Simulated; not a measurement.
# LuBe6: from a guess to a relaxed structure, part 2 of 3

The task: take a trial cell of LuBe6 to zero force and stress.

DFT PBE, scalar-relativistic, plane waves, PAW.

**3. A loose first relaxation**

input.yaml reads:

```yaml
crystal:
  lattice:
    - [-2.81618622, 2.81618622, 2.81618622]
    - [2.81618622, -2.81618622, 2.81618622]
    - [2.81618622, 2.81618622, -2.81618622]
  atoms:
    - { symbol: Lu, position: [0.0, 0.0, 0.0] }
    - { symbol: Be, position: [0.0, 0.29139286, 0.29139286] }
    - { symbol: Be, position: [0.0, 0.70860714, 0.70860714] }
    - { symbol: Be, position: [0.29139286, 0.0, 0.29139286] }
    - { symbol: Be, position: [0.70860714, 0.0, 0.70860714] }
    - { symbol: Be, position: [0.29139286, 0.29139286, 0.0] }
    - { symbol: Be, position: [0.70860714, 0.70860714, 0.0] }
basis:
  ecutwfc: 420
kpoints:
  mp_grid: { grid: [4, 4, 4] }
hamiltonian:
  xc: pbe
scf:
  occupations: { method: gaussian, width: 0.1 }
  lower_state_search: "off"
output:
  forces: true
  stress: true
  eigenvalues: true
relax:
  adjacent_minimum: "off"
  f_tol: 0.04
  max_steps: 70
  cell: { stress_tol: 0.4 }
```

Command:

```console
dft run input.yaml --threads 1 --pin off --max-ram 2048MiB --backend cpu --events-out ev --progress --plain --runs-dir out
```

Output:

```text
Warning: RAYON_NUM_THREADS=1 ignored (pool sized by the plan → 1); use --threads N
Engine: dft, aarch64-unknown-linux-gnu
Pseudopotentials: kind: paw
Pseudopotential: Lu, paw, valence charge 25, recommended cutoff 420 eV (normal), Lu.paw
Pseudopotential: Be, paw, valence charge 2, recommended cutoff 420 eV (normal), Be.paw
Functional definition: PBE
  parameter kappa = 0.804
  parameter beta = 0.06672455060314922
  exchange = pbe_x(kappa = kappa, mu = beta*pi^2/3)
  correlation = pbe_c(beta = beta)
Crystal: 7 atoms, lattice volume = 89.340 Å³
Basis set: ecut = 420 eV, 1745 PW (Γ), exchange–correlation on 72×72×72 points (8 copies of the dense FFT grid, shifted against one another)
Bands: 26, of which v1, the nominal top of the filled ones, is band 19 counted from 1 (18 counted from 0)
Symmetry: 48 space group operations
Space group: Im-3m (ITA 229), of the structure as read, at distance tolerance 4.5e-5 Å
k-points: 8 of 64
Non-local potential: Lu, projectors of the file, l = 0: 3, l = 1: 2, l = 2: 2, l = 3: 3
Non-local potential: Be, projectors of the file, l = 0: 2, l = 1: 2, l = 2: 1
PAW form: soft (Blöchl's): semilocal exchange-correlation on the pseudo side does not see the compensation charge
PAW one-centre angular grid: Lu, 590 points (default); XC on 64 Gauss nodes
PAW one-centre angular grid: Be, 110 points (default); XC on 64 Gauss nodes
Initial density: superposition of atomic densities (neutral atoms: chi_scale 0, normalization atom), corrected by the library's trained network
Initial wavefunctions: pseudopotential atomic-orbital guess
Functional: x = pbe(κ = 0.804, μ = 0.2195149727645171), c = pbe(β = 0.06672455060314922)
SCF iter   1: F=—  HF=-15253.084470 eV  |F-HF|=—  |Δ(HF+E_count)|=         —  Δρ=5.04e-2  dr2=2.77e0  ethr=1.77e-3  ⟨swp⟩=7.8  Hψ=1267  notcnv=0  defer=1
preconditioner: auto → Kerker (q_TF=auto, 2.356 Å⁻¹)  [metal: Δε(μ)=0.067 eV  Ē_g=7.144 eV  σ=0.100 eV  W_gap=0.36  n_scr=18 (ndim 8)  ℏωp=21.2 eV  f_vac=0.000  D(μ)=7.42/eV (n_scr^D=86)]
SCF iter   2: F=—  HF=-15252.856111 eV  |F-HF|=—  |Δ(HF+E_count)|=   2.28e-1  Δρ=2.18e-2  dr2=3.60e-1  ethr=1.77e-3  ⟨swp⟩=3.0  Hψ=464  notcnv=0  defer=15
SCF iter   3: F=—  HF=-15252.898287 eV  |F-HF|=—  |Δ(HF+E_count)|=   4.22e-2  Δρ=1.67e-2  dr2=2.83e-1  ethr=9.74e-4  ⟨swp⟩=3.0  Hψ=558  notcnv=0  defer=16
SCF iter   4: F=—  HF=-15252.770803 eV  |F-HF|=—  |Δ(HF+E_count)|=   1.27e-1  Δρ=4.50e-3  dr2=1.98e-2  ethr=7.64e-4  ⟨swp⟩=3.4  Hψ=500  notcnv=0  defer=16
SCF iter   5: F=—  HF=-15252.772358 eV  |F-HF|=—  |Δ(HF+E_count)|=   1.55e-3  Δρ=3.45e-3  dr2=6.38e-3  ethr=5.35e-5  ⟨swp⟩=2.4  Hψ=408  notcnv=0  defer=16
SCF iter   6: F=—  HF=-15252.769924 eV  |F-HF|=—  |Δ(HF+E_count)|=   2.43e-3  Δρ=8.18e-4  dr2=4.85e-4  ethr=1.72e-5  ⟨swp⟩=2.5  Hψ=391  notcnv=0  defer=15
SCF iter   7: F=—  HF=-15252.769844 eV  |F-HF|=—  |Δ(HF+E_count)|=   8.06e-5  Δρ=1.44e-4  dr2=2.94e-5  ethr=1.31e-6  ⟨swp⟩=2.4  Hψ=304  notcnv=0  defer=15
SCF iter   8: F=—  HF=-15252.769802 eV  |F-HF|=—  |Δ(HF+E_count)|=   4.14e-5  Δρ=3.51e-5  dr2=1.79e-6  ethr=7.96e-8  ⟨swp⟩=2.6  Hψ=394  notcnv=0  defer=15
SCF iter   9: F=—  HF=-15252.769802 eV  |F-HF|=—  |Δ(HF+E_count)|=   2.49e-7  Δρ=1.28e-5  dr2=1.42e-7  ethr=4.82e-9  ⟨swp⟩=2.0  Hψ=336  notcnv=0  defer=15
SCF iter  10: F=-15252.769802 eV  HF=-15252.769802 eV  |F-HF|=1.01e-9  |Δ(HF+E_count)|=   1.94e-8  Δρ=2.41e-6  dr2=4.19e-9  ethr=2.70e-10  ⟨swp⟩=11.4  Hψ=1166  notcnv=0
SCF 1 converged in 10 iterations: F = -15252.769802 eV  dr2 = 4.19e-9
relax step   1: F+E_penalty+E_count = -15252.76980234 eV  Δ(F+E_penalty+E_count) = +0.000e0 eV  max|allowed force component| = 1.240e1 eV/Å  Δτ_max = 0.0000 Å  P = +66.268 GPa  Ω = 89.340 Å³  (10 SCF iters, dr2 threshold 1.00e-7 eV, accepted)
Crystal: 7 atoms, lattice volume = 86.114 Å³
Basis set: ecut = 420 eV, 1721 PW (Γ), exchange–correlation on 72×72×72 points (8 copies of the dense FFT grid, shifted against one another)
Initial density: handed on by an earlier stage of this run
Initial wavefunctions: those handed on with the density
SCF iter   1: F=—  HF=-15262.467047 eV  |F-HF|=—  |Δ(HF+E_count)|=         —  Δρ=7.15e-2  dr2=1.19e1  ethr=3.10e-3  ⟨swp⟩=7.9  Hψ=1306  notcnv=0
preconditioner: auto → Kerker (q_TF=auto, 2.370 Å⁻¹)  [metal: Δε(μ)=0.035 eV  Ē_g=5.460 eV  σ=0.100 eV  W_gap=0.20  n_scr=18 (ndim 8)  ℏωp=21.5 eV  f_vac=0.000  D(μ)=8.38/eV (n_scr^D=86)]
SCF iter   2: F=—  HF=-15260.821564 eV  |F-HF|=—  |Δ(HF+E_count)|=    1.65e0  Δρ=2.05e-2  dr2=2.01e-1  ethr=3.10e-3  ⟨swp⟩=4.0  Hψ=500  notcnv=0  defer=10
SCF iter   3: F=—  HF=-15260.781645 eV  |F-HF|=—  |Δ(HF+E_count)|=   3.99e-2  Δρ=1.62e-2  dr2=2.77e-1  ethr=5.44e-4  ⟨swp⟩=5.4  Hψ=759  notcnv=0  defer=10
SCF iter   4: F=—  HF=-15260.666800 eV  |F-HF|=—  |Δ(HF+E_count)|=   1.15e-1  Δρ=8.30e-3  dr2=3.25e-2  ethr=5.44e-4  ⟨swp⟩=3.1  Hψ=505  notcnv=0  defer=11
SCF iter   5: F=—  HF=-15260.676508 eV  |F-HF|=—  |Δ(HF+E_count)|=   9.71e-3  Δρ=6.45e-3  dr2=9.26e-2  ethr=8.77e-5  ⟨swp⟩=2.0  Hψ=403  notcnv=0  defer=10  recentre
SCF iter   6: F=—  HF=-15260.666917 eV  |F-HF|=—  |Δ(HF+E_count)|=   9.59e-3  Δρ=4.05e-3  dr2=9.76e-3  ethr=8.77e-5  ⟨swp⟩=2.0  Hψ=320  notcnv=0  defer=10
SCF iter   7: F=—  HF=-15260.666690 eV  |F-HF|=—  |Δ(HF+E_count)|=   2.27e-4  Δρ=6.43e-4  dr2=6.76e-4  ethr=2.64e-5  ⟨swp⟩=1.1  Hψ=262  notcnv=0  defer=10
SCF iter   8: F=—  HF=-15260.666638 eV  |F-HF|=—  |Δ(HF+E_count)|=   5.27e-5  Δρ=3.46e-4  dr2=3.02e-4  ethr=1.83e-6  ⟨swp⟩=1.4  Hψ=230  notcnv=0  defer=10
SCF iter   9: F=—  HF=-15260.666607 eV  |F-HF|=—  |Δ(HF+E_count)|=   3.04e-5  Δρ=7.90e-5  dr2=1.54e-5  ethr=8.16e-7  ⟨swp⟩=1.0  Hψ=198  notcnv=0  defer=10
SCF iter  10: F=-15260.666607 eV  HF=-15260.666608 eV  |F-HF|=3.11e-7  |Δ(HF+E_count)|=   4.36e-7  Δρ=2.16e-5  dr2=2.79e-7  ethr=1.89e-9  ⟨swp⟩=10.0  Hψ=1363  notcnv=0
SCF 2 converged in 10 iterations: F = -15260.666607 eV  dr2 = 2.79e-7
relax step   2: F+E_penalty+E_count = -15260.66660731 eV  Δ(F+E_penalty+E_count) = -7.897e0 eV  max|allowed force component| = 6.780e0 eV/Å  Δτ_max = 0.1613 Å  P = +48.813 GPa  Ω = 86.114 Å³  energy of the carried Pulay correction = +8.689e-4 eV  (10 SCF iters, dr2 threshold 7.00e-7 eV, accepted)
Crystal: 7 atoms, lattice volume = 99.783 Å³
Basis set: ecut = 420 eV, 1961 PW (Γ), exchange–correlation on 72×72×72 points (8 copies of the dense FFT grid, shifted against one another)
SCF iter   1: F=—  HF=-15269.633233 eV  |F-HF|=—  |Δ(HF+E_count)|=         —  Δρ=6.61e-2  dr2=1.34e1  ethr=3.10e-3  ⟨swp⟩=10.0  Hψ=1517  notcnv=0
preconditioner: auto → Kerker (q_TF=auto, 2.313 Å⁻¹)  [metal: Δε(μ)=0.076 eV  Ē_g=5.084 eV  σ=0.100 eV  W_gap=0.37  n_scr=18 (ndim 8)  ℏωp=20.0 eV  f_vac=0.000  D(μ)=5.24/eV (n_scr^D=54)]
SCF iter   2: F=—  HF=-15267.368229 eV  |F-HF|=—  |Δ(HF+E_count)|=    2.27e0  Δρ=2.46e-2  dr2=1.54e0  ethr=3.10e-3  ⟨swp⟩=4.2  Hψ=458  notcnv=0  defer=6
preconditioner: auto → Resta (q_TF=auto, 2.313 Å⁻¹)  ε∞=14.9  [insulator: Δε(μ)=0.143 eV  Ē_g=5.362 eV  σ=0.100 eV  W_gap=0.57  n_scr=18 (ndim 8)  ℏωp=20.0 eV  f_vac=0.000  D(μ)=5.75/eV (n_scr^D=54)  ε∞_Penn≈14.9]
SCF iter   3: F=—  HF=-15267.176708 eV  |F-HF|=—  |Δ(HF+E_count)|=   1.92e-1  Δρ=1.34e-2  dr2=8.27e-2  ethr=3.10e-3  ⟨swp⟩=3.9  Hψ=549  notcnv=0  defer=8
SCF iter   4: F=—  HF=-15267.124045 eV  |F-HF|=—  |Δ(HF+E_count)|=   5.27e-2  Δρ=9.59e-3  dr2=8.54e-2  ethr=2.24e-4  ⟨swp⟩=3.0  Hψ=627  notcnv=0  defer=9
SCF iter   5: F=—  HF=-15267.110247 eV  |F-HF|=—  |Δ(HF+E_count)|=   1.38e-2  Δρ=4.22e-3  dr2=1.85e-2  ethr=2.24e-4  ⟨swp⟩=2.1  Hψ=359  notcnv=0  defer=9
SCF iter   6: F=—  HF=-15267.106352 eV  |F-HF|=—  |Δ(HF+E_count)|=   3.89e-3  Δρ=1.07e-3  dr2=1.06e-3  ethr=5.00e-5  ⟨swp⟩=3.1  Hψ=440  notcnv=0  defer=9
SCF iter   7: F=—  HF=-15267.106202 eV  |F-HF|=—  |Δ(HF+E_count)|=   1.50e-4  Δρ=6.27e-4  dr2=5.82e-4  ethr=2.86e-6  ⟨swp⟩=2.9  Hψ=443  notcnv=0  defer=9
SCF iter   8: F=—  HF=-15267.106130 eV  |F-HF|=—  |Δ(HF+E_count)|=   7.18e-5  Δρ=2.36e-4  dr2=4.95e-5  ethr=1.57e-6  ⟨swp⟩=2.1  Hψ=274  notcnv=0  defer=9
SCF iter   9: F=—  HF=-15267.106130 eV  |F-HF|=—  |Δ(HF+E_count)|=   5.08e-7  Δρ=3.41e-5  dr2=1.82e-6  ethr=1.34e-7  ⟨swp⟩=2.9  Hψ=418  notcnv=0  defer=9
SCF iter  10: F=-15267.106130 eV  HF=-15267.106130 eV  |F-HF|=1.01e-7  |Δ(HF+E_count)|=   1.90e-7  Δρ=4.98e-6  dr2=3.10e-8  ethr=1.89e-9  ⟨swp⟩=13.0  Hψ=1439  notcnv=0
SCF 3 converged in 10 iterations: F = -15267.106130 eV  dr2 = 3.10e-8
relax step   3: F+E_penalty+E_count = -15267.10612956 eV  Δ(F+E_penalty+E_count) = -6.440e0 eV  max|allowed force component| = 3.517e0 eV/Å  Δτ_max = 0.1031 Å  P = +28.443 GPa  Ω = 99.783 Å³  energy of the carried Pulay correction = -2.610e-3 eV  (10 SCF iters, dr2 threshold 7.00e-7 eV, accepted)
[... from here on, the SCF cycles and remarks between the steps are left out ...]
relax step   4: F+E_penalty+E_count = -15270.18583328 eV  Δ(F+E_penalty+E_count) = -3.080e0 eV  max|allowed force component| = 1.364e-1 eV/Å  Δτ_max = 0.0961 Å  P = +17.706 GPa  Ω = 114.782 Å³  energy of the carried Pulay correction = -5.895e-3 eV  (8 SCF iters, dr2 threshold 7.00e-7 eV, accepted)
relax step   5: F+E_penalty+E_count = -15271.51562869 eV  Δ(F+E_penalty+E_count) = -1.330e0 eV  max|allowed force component| = 8.326e-1 eV/Å  Δτ_max = 0.0222 Å  P = +10.202 GPa  Ω = 130.978 Å³  energy of the carried Pulay correction = -8.950e-3 eV  (8 SCF iters, dr2 threshold 7.00e-7 eV, accepted)
relax step   6: F+E_penalty+E_count = -15272.43147698 eV  Δ(F+E_penalty+E_count) = -9.158e-1 eV  max|allowed force component| = 1.696e-1 eV/Å  Δτ_max = 0.0277 Å  P = +5.128 GPa  Ω = 148.547 Å³  energy of the carried Pulay correction = -1.181e-2 eV  (8 SCF iters, dr2 threshold 7.00e-7 eV, accepted)
relax step   7: F+E_penalty+E_count = -15272.75767410 eV  Δ(F+E_penalty+E_count) = -3.262e-1 eV  max|allowed force component| = 8.111e-2 eV/Å  Δτ_max = 0.0091 Å  P = +0.249 GPa  Ω = 168.161 Å³  energy of the carried Pulay correction = -1.456e-2 eV  (8 SCF iters, dr2 threshold 7.00e-7 eV, accepted)
relax step   8: F+E_penalty+E_count = -15272.75939197 eV  Δ(F+E_penalty+E_count) = -1.718e-3 eV  max|allowed force component| = 1.405e-2 eV/Å  Δτ_max = 0.0029 Å  P = -0.034 GPa  Ω = 169.433 Å³  energy of the carried Pulay correction = -1.472e-2 eV  (6 SCF iters, dr2 threshold 4.11e-7 eV, accepted)
relax step   9: F+E_penalty+E_count = -15273.02483188 eV  Δ(F+E_penalty+E_count) = -2.654e-1 eV  max|allowed force component| = 1.363e-3 eV/Å  Δτ_max = 0.0000 Å  P = +2.336 GPa  Ω = 169.433 Å³  stress off target by 2.34e0 GPa  SCF on the basis re-selected at this cell (its energy is not comparable with the rows above)  (8 SCF iters)
relax step  10: F+E_penalty+E_count = -15273.13596851 eV  Δ(F+E_penalty+E_count) = -1.111e-1 eV  max|allowed force component| = 4.896e-2 eV/Å  Δτ_max = 0.0008 Å  P = +1.031 GPa  Ω = 180.190 Å³  energy of the carried Pulay correction = -1.233e-3 eV  (8 SCF iters, dr2 threshold 7.00e-7 eV, accepted)
relax step  11: F+E_penalty+E_count = -15273.16483506 eV  Δ(F+E_penalty+E_count) = -2.887e-2 eV  max|allowed force component| = 7.348e-2 eV/Å  Δτ_max = 0.0088 Å  P = -0.184 GPa  Ω = 193.253 Å³  energy of the carried Pulay correction = -3.406e-3 eV  (7 SCF iters, dr2 threshold 7.00e-7 eV, accepted)
relax step  12: F+E_penalty+E_count = -15273.16783053 eV  Δ(F+E_penalty+E_count) = -2.995e-3 eV  max|allowed force component| = 1.028e-3 eV/Å  Δτ_max = 0.0039 Å  P = -0.015 GPa  Ω = 190.974 Å³  energy of the carried Pulay correction = -2.966e-3 eV  (7 SCF iters, dr2 threshold 3.37e-7 eV, accepted)
iter 1 solved again at ethr=5.43e-6 eV; its pass at ethr=3.10e-3 eV (dr2=2.01e-3 eV) is discarded
SCF iter   1: F=—  HF=-15273.170627 eV  |F-HF|=—  |Δ(HF+E_count)|=         —  Δρ=1.06e-4  dr2=2.40e-6  ethr=5.43e-6  ⟨swp⟩=2.1  Hψ=1519  notcnv=0
eigensolver tolerance schedule: the retry pair's looser diagonalisation over-reported the residual by 835.11 of it (diagonalisation noise at an unbounded share of the residual, at the tolerance the schedule requests for it); recorded, not acted on — ethr = c·dr2/N_el stays at c = 1.0e-1
preconditioner: auto → Kerker (q_TF=auto, 2.075 Å⁻¹)  [metal: Δε(μ)=0.073 eV  Ē_g=4.478 eV  σ=0.100 eV  W_gap=0.36  n_scr=18 (ndim 8)  ℏωp=14.5 eV  f_vac=0.000  D(μ)=7.07/eV (n_scr^D=54)]
SCF iter   2: F=—  HF=-15273.170725 eV  |F-HF|=—  |Δ(HF+E_count)|=   9.85e-5  Δρ=5.93e-5  dr2=2.37e-6  ethr=6.50e-9  ⟨swp⟩=3.1  Hψ=458  notcnv=0
SCF iter   3: F=—  HF=-15273.170738 eV  |F-HF|=—  |Δ(HF+E_count)|=   1.26e-5  Δρ=3.89e-5  dr2=3.12e-7  ethr=6.39e-9  ⟨swp⟩=2.2  Hψ=345  notcnv=0
SCF iter   4: F=—  HF=-15273.170755 eV  |F-HF|=—  |Δ(HF+E_count)|=   1.69e-5  Δρ=1.07e-5  dr2=3.06e-8  ethr=8.44e-10  ⟨swp⟩=2.2  Hψ=356  notcnv=0
SCF iter   5: F=-15273.170756 eV  HF=-15273.170756 eV  |F-HF|=6.91e-9  |Δ(HF+E_count)|=   1.01e-6  Δρ=1.68e-6  dr2=3.81e-9  ethr=1.21e-11  ⟨swp⟩=3.9  Hψ=963  notcnv=0
SCF 13 converged in 5 iterations: F = -15273.170756 eV  dr2 = 3.81e-9
relax step  13: F+E_penalty+E_count = -15273.17075568 eV  Δ(F+E_penalty+E_count) = -2.925e-3 eV  max|allowed force component| = 7.669e-4 eV/Å  Δτ_max = 0.0000 Å  P = -0.016 GPa  Ω = 190.974 Å³  stress off target by 1.63e-2 GPa  SCF on the basis re-selected at this cell (its energy is not comparable with the rows above)  (5 SCF iters)
basis re-selected at this cell: Δ(F+E_penalty+E_count) = -2.925e-3 eV, ΔP = -0.002 GPa vs the last step (what re-selecting the basis moved, of the pressure what is left beyond the Pulay correction that the steps carried, after the strain that the cell walked since its last selection, with what the two solves' SCF thresholds leave and, on support functions, any second-order correction that the steps lacked; it is no measure of the basis error at this ecutwfc). This SCF's stress stands 1.63e-2 GPa from its target on what of the cell is left free (relax.cell.stress_tol is 4.00e-1 GPa) and its largest allowed force component is 7.67e-4 eV/Å (relax.f_tol is 4.00e-2 eV/Å): within both
SCF converged after 5 iterations
Free energy (F): -15273.170756 eV
Harris-Foulkes:  -15273.170756 eV  (|F-HF|=6.91e-9)
Internal energy: -15273.135432 eV  (E = F + TS)
E sigma→0 (E₀):  -15273.153094 eV
Entropy (-TS):   -0.035323 eV (-5.046 meV/atom)
Fermi energy:    1.855983 eV
--- Per-component energies (eV) ---
  E_band       = -298.021515
  E_kinetic    = 502.773575
  E_local      = -10055.821903  (includes V_loc(G=0)·N_el)
  E_nonlocal   = 613.715963
  E_hartree    = 4327.650714
  E_xc         = -315.593267
  E_vxc        = -355.230998  (∫ρ·V_xc dr)
  E_paw        = -7732.860950  (= ΣΔE_a)
  E_vpaw       = 341.235325  (= ΣTr[D̂ρ^β])
  E_aug_tail   = 0.000034  (compensation charges beyond the density's cutoff)
  E_ewald      = -2612.999598
  E_smearing   = -0.035323  (= −TS)
  E_closure    = 0.000000  (closes the sum)
  Σ components = -15273.170756   (vs F -15273.170756, Δ=0.00e0)
--- Forces (eV/Å), atoms counted from 1 ---
  atom   1  Lu     0.00000000    -0.00000000     0.00000000
  atom   2  Be    -0.00076685    -0.00000000    -0.00000000
  atom   3  Be     0.00076685     0.00000000    -0.00000000
  atom   4  Be     0.00000000    -0.00076685     0.00000000
  atom   5  Be    -0.00000000     0.00076685     0.00000000
  atom   6  Be     0.00000000    -0.00000000    -0.00076685
  atom   7  Be     0.00000000     0.00000000     0.00076685
  max |Σ_I F_I| component: 5.06e-18 eV/Å
--- Stress (GPa, compression-positive) ---
       -0.016291       0.000000      -0.000000
       -0.000000      -0.016291      -0.000000
       -0.000000      -0.000000      -0.016291
  P = ⅓ Tr σ = -0.0163 GPa (-0.163 kbar)
--- Band table (eV; the first three rows and the last of 8) ---
  k-point 0: bands = ["-53.9270", "-24.6709", "-24.6709", "-24.6709", "-3.4485", "-2.7770", "-2.7770", "-2.7770", "-2.7743", "-2.7712", "-2.7712", "-2.7712", "-0.4708", "-0.4708", "0.2793", "1.5285", "1.5285", "1.5285", "1.9555", "1.9555", "2.1319", "2.1319", "2.1319", "2.3112", "2.3112", "2.3112"]
  k-point 1: bands = ["-53.9270", "-24.6710", "-24.6709", "-24.6709", "-3.1420", "-2.7774", "-2.7768", "-2.7763", "-2.7745", "-2.7709", "-2.7706", "-2.7705", "-1.0305", "-0.5726", "-0.3610", "1.2060", "1.2271", "1.2911", "1.5032", "1.9256", "2.3462", "2.3598", "2.6798", "2.8323", "3.6692", "3.8685"]
  k-point 2: bands = ["-53.9270", "-24.6711", "-24.6710", "-24.6709", "-2.7804", "-2.7778", "-2.7766", "-2.7747", "-2.7704", "-2.7699", "-2.7698", "-2.3652", "-2.1336", "-0.6662", "-0.6580", "0.9761", "1.0338", "1.0517", "1.6889", "2.1511", "2.2889", "2.5797", "3.2491", "3.7663", "4.1396", "4.5384"]
  k-point 7: bands = ["-53.9270", "-24.6710", "-24.6710", "-24.6710", "-2.7766", "-2.7766", "-2.7766", "-2.7751", "-2.7696", "-2.7696", "-2.7696", "-1.7388", "-1.7388", "-1.7101", "0.0447", "0.0447", "0.0447", "1.0099", "2.0117", "2.0117", "3.1006", "3.1006", "3.1006", "3.5605", "3.5605", "3.5605"]
--- Relaxed structure (11 steps of the walk, 11 accepted, 2 SCFs on fresh bases) ---
  F+E_penalty+E_count = -15273.17075568 eV   max|allowed force component| = 7.669e-4 eV/Å   (the final SCF, on the basis selected at the relaxed cell)
  cell:  # Å, volume = 190.9744 Å³
    - [-3.6277587297247917, 3.6277587297247917, 3.6277587297247917]
    - [3.6277587297247917, -3.6277587297247917, 3.6277587297247917]
    - [3.6277587297247917, 3.6277587297247917, -3.6277587297247917]
  atoms:
    - { symbol: Lu, position: [-2.8709218264156717e-18, -2.4749326089790272e-18, -1.6059562707152797e-18] }
    - { symbol: Be, position: [-2.8709218264156713e-18, 0.3595270806586017, 0.3595270806586017] }
    - { symbol: Be, position: [-2.870921826415672e-18, 0.6404729193413985, 0.6404729193413985] }
    - { symbol: Be, position: [0.3595270806586017, -2.4749326089790272e-18, 0.3595270806586017] }
    - { symbol: Be, position: [0.6404729193413985, -2.474932608979028e-18, 0.6404729193413985] }
    - { symbol: Be, position: [0.3595270806586017, 0.3595270806586017, -1.60595627071528e-18] }
    - { symbol: Be, position: [0.6404729193413985, 0.6404729193413985, -1.6059562707152809e-18] }
```

Run time: 37 s. Hardware: 1 thread of Arm Neoverse V1, shared host; peak memory 0.41 GiB.

Relaxation path:

```csv
step,energy from step 1 (eV/cell),largest force component (eV/Å),pressure (GPa),volume (Å³)
1,0.0000,12.4030,66.27,89.34
2,-7.8968,6.7799,48.81,86.11
3,-14.3363,3.5173,28.44,99.78
4,-17.4160,0.1364,17.71,114.78
5,-18.7458,0.8326,10.20,130.98
6,-19.6617,0.1696,5.13,148.55
7,-19.9879,0.0811,0.25,168.16
8,-19.9896,0.0140,-0.03,169.43
9,-20.2550,0.0014,2.34,169.43
10,-20.3662,0.0490,1.03,180.19
11,-20.3950,0.0735,-0.18,193.25
12,-20.3980,0.0010,-0.01,190.97
13,-20.4010,0.0008,-0.02,190.97
```

Step 1 is the start. Steps 9, 13 each repeat the geometry before them on a plane-wave basis chosen anew, so the energy can jump there without any move.

Lengths and angles in the start's conventional setting:

|  | before | after | change |
| --- | --- | --- | --- |
| a (Å) | 5.632 | 7.256 | +28.8 % |
| b (Å) | 5.632 | 7.256 | +28.8 % |
| c (Å) | 5.632 | 7.256 | +28.8 % |
| volume (Å³/atom) | 12.76 | 27.28 | +113.8 % |
| shortest distance (Å) | 1.641 | 2.038 | +24.2 % |
| space group (0.01 Å) | Im-3m | Im-3m | same |

Forces and stress were held to the start's 48 operations: a distortion of lower symmetry was not tested.

(Part 2 of 3 ends here.)
